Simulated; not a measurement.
# Ta2O3: one candidate structure, part 4 of 4

Aim: relax Ta2O3 from this start, structure listed in a database for this formula (C2/m, No. 12), and see where it ends.

DFT r2SCAN, scalar-relativistic, plane waves, PAW.

### 5 Relaxation repeated from the new cell

Input file input.yaml:

```yaml
crystal:
  lattice:
    - [5.9100437776, -1.4056739163, 0.0057462084]
    - [5.9100437776, 1.4056739163, 0.0057462084]
    - [-3.0885305704, 0.0, 6.8781434884]
  atoms:
    - { symbol: Ta, position: [0.1641291155, 0.1641291155, 0.8452876119] }
    - { symbol: Ta, position: [0.8358708845, 0.8358708845, 0.1547123881] }
    - { symbol: Ta, position: [0.3399041661, 0.3399041661, 0.6424982556] }
    - { symbol: Ta, position: [0.6600958339, 0.6600958339, 0.3575017444] }
    - { symbol: O, position: [0.1375222883, 0.1375222883, 0.5562186363] }
    - { symbol: O, position: [0.8624777117, 0.8624777117, 0.4437813637] }
    - { symbol: O, position: [0.1853410679, 0.1853410679, 0.1538387262] }
    - { symbol: O, position: [0.8146589321, 0.8146589321, 0.8461612738] }
    - { symbol: O, position: [0.4734345542, 0.4734345542, 0.2080464286] }
    - { symbol: O, position: [0.5265654458, 0.5265654458, 0.7919535714] }
basis:
  ecutwfc: 500
kpoints:
  mp_grid: { grid: [14, 14, 6] }
hamiltonian:
  xc: r2scan
scf:
  occupations: { method: gaussian, width: 0.1 }
output:
  forces: true
  stress: true
  eigenvalues: true
relax:
  adjacent_minimum: "off"
  f_tol: 0.01
  max_steps: 80
  cell: { stress_tol: 0.05 }
```

Started as:

```console
$ dft run input.yaml --threads 1 --pin off --max-ram 3072MiB --backend cpu --events-out ev --progress --plain --runs-dir out
```

The log of the run:

```text
Warning: RAYON_NUM_THREADS=1 ignored (pool sized by the plan → 1); use --threads N
basis.fft_grid_basis auto: the FFT boxes are laid along the combinations [[1, -1, 0], [0, 1, 0], [0, 0, 1]] of the cell's own vectors, 2.811, 6.075 and 7.540 Å long. The dense box has 24×45×60 points. Along the cell's own vectors, as sized, it would have 45×45×60, 1.88 times as many. Of the 4 symmetry operations that the crystal satisfies within crystal.symmetry.tolerance (time reversal apart; of a slab, those that keep its plane) the dense box along the cell's own vectors carries 4, and the one as laid loses 2 of those. basis.fft_grid_basis: typed keeps the cell's own vectors: state it where this run's energies or levels are differenced outside the engine with another run's, or held beside a run that keeps those vectors.
Engine: dft, aarch64-unknown-linux-gnu
Pseudopotentials: kind: paw
Pseudopotential: Ta, paw, valence charge 13, recommended cutoff 500 eV (meta_gga), Ta.paw
Pseudopotential: O, paw, valence charge 6, recommended cutoff 500 eV (meta_gga), O.paw
Functional definition: r2SCAN
  parameter k0 = 0.174
  parameter k1 = 0.065
  parameter a1 = 4.9479
  exchange = r2scan_x(k0 = k0, k1 = k1, a1 = a1)
  correlation = r2scan_c
Crystal: 10 atoms, lattice volume = 114.332 Å³
Basis set: ecut = 500 eV, 2887 PW (Γ), FFT grids on a1−a2, a2, a3, exchange–correlation on 96×180×240 points (64 copies of the dense FFT grid, shifted against one another)
Bands: 54, of which v1, the nominal top of the filled ones, is band 44 counted from 1 (43 counted from 0)
Symmetry: 4 space group operations
Space group: C2/m (ITA 12), of the structure as read, at distance tolerance 4.9e-5 Å
k-points: 324 of 1176
Non-local potential: Ta, projectors of the file, l = 0: 3, l = 1: 2, l = 2: 2, l = 3: 1
Non-local potential: O, projectors of the file, l = 0: 2, l = 1: 2, l = 2: 1
PAW form: soft (Blöchl's): semilocal exchange-correlation on the pseudo side does not see the compensation charge
PAW frozen core: Ta, regenerated for the run's functional (the file was generated under x = pbe(κ = 0.804, μ = 0.2195149727645171), c = pbe(β = 0.06672455060314922))
PAW frozen core: O, regenerated for the run's functional (the file was generated under x = pbe(κ = 0.804, μ = 0.2195149727645171), c = pbe(β = 0.06672455060314922))
PAW one-centre angular grid: Ta, 590 points (default); XC on 160 Gauss nodes
PAW one-centre angular grid: O, 302 points (default); XC on 160 Gauss nodes
Initial density: superposition of atomic densities (neutral atoms: chi_scale 0, normalization atom), corrected by the library's trained network
Initial wavefunctions: pseudopotential atomic-orbital guess
Functional: x = r2scan, c = r2scan; τ floored in thin density (d = 2e-4 eV/Å³)
SCF iter   1: F=—  HF=-43196.800244 eV  |F-HF|=—  |Δ(HF+E_count)|=         —  Δρ=1.76e-2  dr2=4.31e-1  dr2_τ=5.81e-1  ethr=1.77e-3  ⟨swp⟩=6.9  Hψ=72207  notcnv=0  defer=3
preconditioner: auto → LDOS  [metal: Δε(μ)=0.046 eV  Ē_g=12.061 eV  σ=0.100 eV  W_gap=0.24  n_scr=34 (ndim 8)  ℏωp=26.0 eV  f_vac=0.042  D(μ)=0.63/eV (n_scr^D=2)  β→1.0]
SCF iter   2: F=—  HF=-43197.323442 eV  |F-HF|=—  |Δ(HF+E_count)|=   5.23e-1  Δρ=2.88e-2  dr2=1.09e0  dr2_τ=1.01e-1  ethr=4.89e-4  ⟨swp⟩=3.1  Hψ=36888  notcnv=0  defer=1592  recentre
SCF iter   3: F=—  HF=-43197.089924 eV  |F-HF|=—  |Δ(HF+E_count)|=   2.34e-1  Δρ=7.95e-3  dr2=8.35e-2  dr2_τ=3.11e-3  ethr=4.89e-4  ⟨swp⟩=3.3  Hψ=34416  notcnv=0  defer=1539
SCF iter   4: F=—  HF=-43197.079563 eV  |F-HF|=—  |Δ(HF+E_count)|=   1.04e-2  Δρ=1.48e-3  dr2=2.96e-3  dr2_τ=3.63e-4  ethr=9.49e-5  ⟨swp⟩=2.0  Hψ=26644  notcnv=0  defer=1511
SCF iter   5: F=—  HF=-43197.079333 eV  |F-HF|=—  |Δ(HF+E_count)|=   2.29e-4  Δρ=4.78e-4  dr2=2.58e-4  dr2_τ=2.35e-5  ethr=3.37e-6  ⟨swp⟩=2.1  Hψ=25436  notcnv=0  defer=1511
SCF iter   6: F=—  HF=-43197.079308 eV  |F-HF|=—  |Δ(HF+E_count)|=   2.51e-5  Δρ=2.04e-4  dr2=3.65e-5  dr2_τ=6.50e-6  ethr=2.94e-7  ⟨swp⟩=2.0  Hψ=24804  notcnv=0  defer=1511
SCF iter   7: F=—  HF=-43197.079311 eV  |F-HF|=—  |Δ(HF+E_count)|=   2.69e-6  Δρ=6.34e-5  dr2=2.13e-6  dr2_τ=2.85e-7  ethr=4.14e-8  ⟨swp⟩=2.0  Hψ=25167  notcnv=0  defer=1511
SCF iter   8: F=—  HF=-43197.079313 eV  |F-HF|=—  |Δ(HF+E_count)|=   2.06e-6  Δρ=2.34e-5  dr2=5.61e-7  dr2_τ=8.26e-8  ethr=2.43e-9  ⟨swp⟩=2.2  Hψ=30596  notcnv=0  defer=1511
SCF iter   9: F=-43197.079313 eV  HF=-43197.079313 eV  |F-HF|=8.93e-9  |Δ(HF+E_count)|=   5.33e-9  Δρ=7.55e-6  dr2=3.33e-8  dr2_τ=6.89e-9  ethr=1.14e-10  ⟨swp⟩=11.7  Hψ=91548  notcnv=0
SCF 1 converged in 9 iterations: F = -43197.079313 eV  dr2 = 3.33e-8
relax step   1: F+E_penalty+E_count = -43197.07931308 eV  Δ(F+E_penalty+E_count) = +0.000e0 eV  max|allowed force component| = 1.024e-2 eV/Å  Δτ_max = 0.0000 Å  P = -0.004 GPa  Ω = 114.332 Å³  (9 SCF iters, dr2 threshold 1.00e-7 eV, accepted)
Crystal: 10 atoms, lattice volume = 114.334 Å³
Initial density: handed on by an earlier stage of this run
Initial wavefunctions: those handed on with the density
iter 1 solved again at ethr=3.17e-8 eV; its pass at ethr=3.10e-3 eV (dr2=2.79e-5 eV) is discarded
SCF iter   1: F=—  HF=-43197.079307 eV  |F-HF|=—  |Δ(HF+E_count)|=         —  Δρ=1.60e-4  dr2=2.90e-5  dr2_τ=1.02e-4  ethr=3.17e-8  ⟨swp⟩=3.0  Hψ=86229  notcnv=0
preconditioner: auto → LDOS  [metal: Δε(μ)=0.035 eV  Ē_g=11.835 eV  σ=0.100 eV  W_gap=0.19  n_scr=34 (ndim 8)  ℏωp=26.0 eV  f_vac=0.041  D(μ)=0.63/eV (n_scr^D=2)  β→1.0]
SCF iter   2: F=—  HF=-43197.079333 eV  |F-HF|=—  |Δ(HF+E_count)|=   2.57e-5  Δρ=1.10e-4  dr2=2.81e-5  dr2_τ=1.12e-6  ethr=3.17e-8  ⟨swp⟩=2.5  Hψ=30752  notcnv=0
SCF iter   3: F=—  HF=-43197.079317 eV  |F-HF|=—  |Δ(HF+E_count)|=   1.56e-5  Δρ=3.16e-5  dr2=1.53e-6  dr2_τ=1.34e-7  ethr=3.17e-8  ⟨swp⟩=2.0  Hψ=29540  notcnv=0
SCF iter   4: F=—  HF=-43197.079317 eV  |F-HF|=—  |Δ(HF+E_count)|=   2.81e-7  Δρ=1.25e-5  dr2=1.36e-7  dr2_τ=2.24e-8  ethr=1.74e-9  ⟨swp⟩=2.0  Hψ=25276  notcnv=0
SCF iter   5: F=—  HF=-43197.079317 eV  |F-HF|=—  |Δ(HF+E_count)|=   1.03e-8  Δρ=3.71e-6  dr2=7.42e-9  dr2_τ=1.88e-9  ethr=1.54e-10  ⟨swp⟩=2.0  Hψ=25402  notcnv=0
SCF iter   6: F=-43197.079317 eV  HF=-43197.079317 eV  |F-HF|=9.09e-10  |Δ(HF+E_count)|=   3.59e-9  Δρ=1.44e-6  dr2=1.75e-9  dr2_τ=2.98e-10  ethr=7.45e-12  ⟨swp⟩=5.5  Hψ=67840  notcnv=0
SCF 2 converged in 6 iterations: F = -43197.079317 eV  dr2 = 1.75e-9
relax step   2: F+E_penalty+E_count = -43197.07931739 eV  Δ(F+E_penalty+E_count) = -4.308e-6 eV  max|allowed force component| = 6.554e-3 eV/Å  Δτ_max = 0.0006 Å  P = +0.013 GPa  Ω = 114.334 Å³  energy of the carried Pulay correction = -1.826e-6 eV  (6 SCF iters, dr2 threshold 6.56e-9 eV, accepted)
Crystal: 10 atoms, lattice volume = 114.339 Å³
iter 1 solved again at ethr=6.10e-9 eV; its pass at ethr=3.10e-3 eV (dr2=5.37e-6 eV) is discarded
SCF iter   1: F=—  HF=-43197.079321 eV  |F-HF|=—  |Δ(HF+E_count)|=         —  Δρ=6.62e-5  dr2=5.32e-6  dr2_τ=2.49e-5  ethr=6.10e-9  ⟨swp⟩=2.8  Hψ=85363  notcnv=0
SCF iter   2: F=—  HF=-43197.079326 eV  |F-HF|=—  |Δ(HF+E_count)|=   5.07e-6  Δρ=5.45e-5  dr2=6.77e-6  dr2_τ=2.82e-7  ethr=6.05e-9  ⟨swp⟩=2.7  Hψ=31054  notcnv=0
SCF iter   3: F=—  HF=-43197.079324 eV  |F-HF|=—  |Δ(HF+E_count)|=   2.07e-6  Δρ=1.55e-5  dr2=3.14e-7  dr2_τ=3.20e-8  ethr=6.05e-9  ⟨swp⟩=2.0  Hψ=29805  notcnv=0
SCF iter   4: F=—  HF=-43197.079324 eV  |F-HF|=—  |Δ(HF+E_count)|=   6.05e-8  Δρ=5.54e-6  dr2=2.32e-8  dr2_τ=4.25e-9  ethr=3.56e-10  ⟨swp⟩=2.0  Hψ=25280  notcnv=0
SCF iter   5: F=-43197.079324 eV  HF=-43197.079324 eV  |F-HF|=1.16e-10  |Δ(HF+E_count)|=  3.06e-10  Δρ=1.67e-6  dr2=1.60e-9  dr2_τ=3.86e-10  ethr=1.62e-11  ⟨swp⟩=5.5  Hψ=65249  notcnv=0
SCF 3 converged in 5 iterations: F = -43197.079324 eV  dr2 = 1.60e-9
relax step   3: F+E_penalty+E_count = -43197.07932406 eV  Δ(F+E_penalty+E_count) = -6.670e-6 eV  max|allowed force component| = 2.186e-3 eV/Å  Δτ_max = 0.0003 Å  P = -0.001 GPa  Ω = 114.339 Å³  energy of the carried Pulay correction = -4.621e-6 eV  (5 SCF iters, dr2 threshold 1.42e-8 eV, accepted)
Initial wavefunctions: pseudopotential atomic-orbital guess (no wavefunctions were taken with the density)
iter 1 solved again at ethr=9.35e-8 eV; its pass at ethr=3.10e-3 eV (dr2=8.23e-5 eV) is discarded
SCF iter   1: F=—  HF=-43197.079328 eV  |F-HF|=—  |Δ(HF+E_count)|=         —  Δρ=2.06e-6  dr2=2.05e-9  dr2_τ=1.11e-9  ethr=9.35e-8  ⟨swp⟩=4.0  Hψ=124856  notcnv=0
eigensolver tolerance schedule: the retry pair's looser diagonalisation over-reported the residual by 40213.98 of it (diagonalisation noise at an unbounded share of the residual, at the tolerance the schedule requests for it); recorded, not acted on — ethr = c·dr2/N_el stays at c = 1.0e-1
SCF iter   2: F=—  HF=-43197.079329 eV  |F-HF|=—  |Δ(HF+E_count)|=   6.35e-7  Δρ=1.75e-6  dr2=4.36e-9  dr2_τ=4.09e-10  ethr=2.33e-12  ⟨swp⟩=4.6  Hψ=54338  notcnv=0
SCF iter   3: F=—  HF=-43197.079329 eV  |F-HF|=—  |Δ(HF+E_count)|=  9.39e-10  Δρ=7.57e-7  dr2=5.49e-10  dr2_τ=7.30e-11  ethr=2.33e-12  ⟨swp⟩=2.9  Hψ=35054  notcnv=0
SCF iter   4: F=-43197.079329 eV  HF=-43197.079329 eV  |F-HF|=5.09e-11  |Δ(HF+E_count)|=  8.73e-11  Δρ=2.17e-7  dr2=3.44e-11  dr2_τ=6.46e-12  ethr=1.00e-12  ⟨swp⟩=6.8  Hψ=85210  notcnv=0
SCF 4 converged in 4 iterations: F = -43197.079329 eV  dr2 = 3.44e-11
relax step   4: F+E_penalty+E_count = -43197.07932896 eV  Δ(F+E_penalty+E_count) = -4.898e-6 eV  max|allowed force component| = 2.166e-3 eV/Å  Δτ_max = 0.0000 Å  P = -0.001 GPa  Ω = 114.339 Å³  stress off target by 1.07e-2 GPa  SCF on the basis re-selected at this cell (its energy is not comparable with the rows above)  (4 SCF iters)
basis re-selected at this cell: Δ(F+E_penalty+E_count) = -4.898e-6 eV, ΔP = +0.000 GPa vs the last step (what re-selecting the basis moved, of the pressure what is left beyond the Pulay correction that the steps carried, after the strain that the cell walked since its last selection, with what the two solves' SCF thresholds leave and, on support functions, any second-order correction that the steps lacked; it is no measure of the basis error at this ecutwfc). This SCF's stress stands 1.07e-2 GPa from its target on what of the cell is left free (relax.cell.stress_tol is 5.00e-2 GPa) and its largest allowed force component is 2.17e-3 eV/Å (relax.f_tol is 1.00e-2 eV/Å): within both
SCF converged after 4 iterations
Free energy (F): -43197.079329 eV
Harris-Foulkes:  -43197.079329 eV  (|F-HF|=5.09e-11)
Internal energy: -43197.076176 eV  (E = F + TS)
E sigma→0 (E₀):  -43197.077753 eV
Entropy (-TS):   -0.003153 eV (-0.315 meV/atom)
Fermi energy:    15.629071 eV
--- Per-component energies (eV) ---
  E_band       = -566.597811
  E_kinetic    = 2537.973446
  E_local      = -4740.846055  (includes V_loc(G=0)·N_el)
  E_nonlocal   = 344.981115
  E_hartree    = 1718.982281
  E_xc         = -1261.456039
  E_vxc        = -1525.089607  (∫ρ·V_xc dr)
  E_paw        = -34654.019670  (= ΣΔE_a)
  E_vpaw       = -706.165324  (= ΣTr[D̂ρ^β])
  E_aug_tail   = 0.006597  (compensation charges beyond the density's cutoff)
  E_vtau       = 84.577572  (kinetic-family band-sum trace: ∫τ·v_τ [+ j·A + Jᵃ·Aᵃ] dr)
  E_ewald      = -7139.481086
  E_core_change = -3.216767  (= ΣΔE_core)
  E_smearing   = -0.003153  (= −TS)
  E_closure    = 0.000000  (closes the sum)
  Σ components = -43197.079329   (vs F -43197.079329, Δ=0.00e0)
--- Forces (eV/Å), atoms counted from 1 ---
  atom   1  Ta    -0.00216587     0.00000000     0.00041449
  atom   2  Ta     0.00216587     0.00000000    -0.00041449
  atom   3  Ta    -0.00136071     0.00000000    -0.00046441
  atom   4  Ta     0.00136071     0.00000000     0.00046441
  atom   5  O      0.00074169     0.00000000    -0.00063413
  atom   6  O     -0.00074169     0.00000000     0.00063413
  atom   7  O     -0.00127034     0.00000000     0.00041219
  atom   8  O      0.00127034     0.00000000    -0.00041219
  atom   9  O     -0.00107164     0.00000000    -0.00003006
  atom  10  O      0.00107164     0.00000000     0.00003006
  max |Σ_I F_I| component: 2.17e-19 eV/Å
--- Stress (GPa, compression-positive) ---
        0.006175       0.000000      -0.005766
        0.000000      -0.010702       0.000000
       -0.005767       0.000000       0.001922
  P = ⅓ Tr σ = -0.0009 GPa (-0.009 kbar)
--- Band table (eV; the first three rows and the last of 324) ---
  k-point 0: bands = ["-55.1663", "-55.1157", "-55.0825", "-55.0106", "-21.5682", "-21.4915", "-21.4759", "-21.2021", "-21.0466", "-20.9024", "-20.6761", "-20.6564", "-20.6289", "-20.5749", "-20.4419", "-20.4001", "-6.8628", "-6.1667", "-5.6295", "-5.3487", "-4.9754", "-4.9724", "6.0799", "6.3647", "7.3478", "8.2636", "8.5829", "8.6976", "9.1201", "9.3259", "9.5430", "9.5814", "9.7088", "10.5186", "10.7907", "10.8231", "11.0516", "11.6104", "11.6521", "11.7109", "12.7018", "12.8571", "13.4371", "14.9479", "16.2819", "16.5977", "16.9412", "17.3812", "18.3572", "18.8910", "18.9686", "18.9736", "19.8516", "19.8632"]
  k-point 1: bands = ["-55.1660", "-55.1164", "-55.0819", "-55.0107", "-21.5675", "-21.4906", "-21.4619", "-21.2331", "-21.0278", "-20.9079", "-20.6734", "-20.6550", "-20.6304", "-20.5763", "-20.4416", "-20.4002", "-6.8062", "-6.1677", "-5.6726", "-5.3835", "-4.9751", "-4.9662", "6.1857", "6.5009", "7.3137", "8.2606", "8.5191", "8.6104", "9.0671", "9.3594", "9.4904", "9.5561", "9.7023", "10.4911", "10.8184", "10.8195", "11.0642", "11.4365", "11.5987", "11.6707", "12.7408", "13.0024", "13.5513", "14.9484", "16.2650", "16.6747", "16.8528", "17.3889", "18.5160", "18.9683", "19.0642", "19.0816", "19.7928", "19.8271"]
  k-point 2: bands = ["-55.1655", "-55.1179", "-55.0807", "-55.0108", "-21.5661", "-21.4879", "-21.4232", "-21.2969", "-20.9977", "-20.9206", "-20.6682", "-20.6517", "-20.6342", "-20.5790", "-20.4409", "-20.4005", "-6.6511", "-6.2347", "-5.7030", "-5.4847", "-4.9696", "-4.9596", "6.4670", "6.8296", "7.2346", "8.0558", "8.4154", "8.5184", "8.8423", "9.2265", "9.4470", "9.6680", "9.8629", "10.4403", "10.8015", "10.9024", "11.0305", "11.1018", "11.4783", "11.5829", "12.9232", "13.0634", "13.9575", "14.8179", "16.2271", "16.7172", "16.8459", "17.3910", "18.8968", "19.1313", "19.2173", "19.3464", "19.6851", "19.8527"]
  k-point 323: bands = ["-55.1651", "-55.1181", "-55.0808", "-55.0110", "-21.5617", "-21.4942", "-21.3422", "-21.3361", "-21.0142", "-20.9554", "-20.6618", "-20.6503", "-20.6376", "-20.5786", "-20.4396", "-20.3998", "-6.3154", "-6.2775", "-5.7137", "-5.6265", "-5.0719", "-5.0603", "7.0610", "7.4403", "7.4409", "7.4942", "7.9190", "8.1333", "9.0275", "9.0938", "9.4748", "9.6686", "9.6820", "10.1036", "10.6873", "10.7216", "11.1048", "11.2096", "11.2671", "11.6344", "13.0763", "13.5786", "14.3331", "14.9880", "16.0883", "16.8635", "17.0557", "17.4091", "18.8461", "18.8776", "19.0958", "19.5418", "19.7043", "19.7468"]
--- Relaxed structure (3 steps of the walk, 3 accepted, 1 SCFs on fresh bases) ---
  F+E_penalty+E_count = -43197.07932896 eV   max|allowed force component| = 2.166e-3 eV/Å   (the final SCF, on the basis selected at the relaxed cell)
  cell:  # Å, volume = 114.3388 Å³
    - [5.910231784954367, -1.4059392198552292, 0.0052811775867907165]
    - [5.910231784954367, 1.4059392198552292, 0.0052811775867907165]
    - [-3.0891692098968986, -1.8655307169038138e-19, 6.87730332805585]
  atoms:
    - { symbol: Ta, position: [0.1641299216680832, 0.1641299216680832, 0.8452807306135199] }
    - { symbol: Ta, position: [0.8358700783319167, 0.8358700783319167, 0.1547192693864803] }
    - { symbol: Ta, position: [0.33987627654828323, 0.33987627654828323, 0.6424733876445127] }
    - { symbol: Ta, position: [0.6601237234517169, 0.6601237234517169, 0.3575266123554876] }
    - { symbol: O, position: [0.1375160634853237, 0.1375160634853237, 0.5562016219784617] }
    - { symbol: O, position: [0.8624839365146763, 0.8624839365146763, 0.4437983780215385] }
    - { symbol: O, position: [0.18537141681103617, 0.18537141681103617, 0.15387901106062926] }
    - { symbol: O, position: [0.8146285831889637, 0.8146285831889637, 0.8461209889393707] }
    - { symbol: O, position: [0.4733858128193119, 0.4733858128193119, 0.2080664411112675] }
    - { symbol: O, position: [0.526614187180688, 0.526614187180688, 0.7919335588887326] }
```

Run time: 18 min. Hardware: 1 thread of Arm Neoverse V1, shared host; peak memory 1.8 GiB.

Step by step:

| step | E - E(step 1) (eV/cell) | largest force component (eV/Å) | pressure (GPa) | volume (Å³) |
| --- | --- | --- | --- | --- |
| 1 | 0.0000 | 0.0102 | 0.00 | 114.33 |
| 2 | 0.0000 | 0.0066 | 0.01 | 114.33 |
| 3 | 0.0000 | 0.0022 | 0.00 | 114.34 |
| 4 | 0.0000 | 0.0022 | 0.00 | 114.34 |

Step 1 is the start. Step 4 repeats the geometry before it on a plane-wave basis chosen anew for that cell, so its energy need not be comparable with the rows above.

Lengths and angles in the start's conventional setting:

|  | before | after | change |
| --- | --- | --- | --- |
| a (Å) | 11.820 | 11.820 | 0.0 % |
| b (Å) | 2.811 | 2.812 | 0.0 % |
| c (Å) | 7.540 | 7.539 | 0.0 % |
| β (°) | 114.13 | 114.14 | 0.0 % |
| volume (Å³/atom) | 11.43 | 11.43 | 0.0 % |
| shortest distance (Å) | 2.026 | 2.027 | 0.0 % |
| space group (0.01 Å) | C2/m | C2/m | same |

Forces and stress were held to the start's 4 operations: a distortion of lower symmetry was not tested.

### 6 Results

What follows sums up all 4 parts. Changes of volume or cell count from the first structure of part 1.

Formation energies count from the elements, computed with the same settings in runs not shown here.

| quantity | value |
| --- | --- |
| cell (conventional) | a = 11.820 Å, b = 2.812 Å, c = 7.539 Å, α = 90.00°, β = 114.14°, γ = 90.00° |
| space group | C2/m (No. 12) |
| volume | 11.43 Å³/atom |
| gap on the mesh | none (metal) |
| formation energy from the elements | -2.390 eV/atom |

**Reading.** The space group stayed C2/m, and from the first guess the volume went from 11.75 to 11.43 Å³/atom. With -2.39 eV/atom it lies under the elements, which doesn't yet make it stable against other compounds of them. These runs have no spin-orbit coupling; with Ta it would split and shift bands.
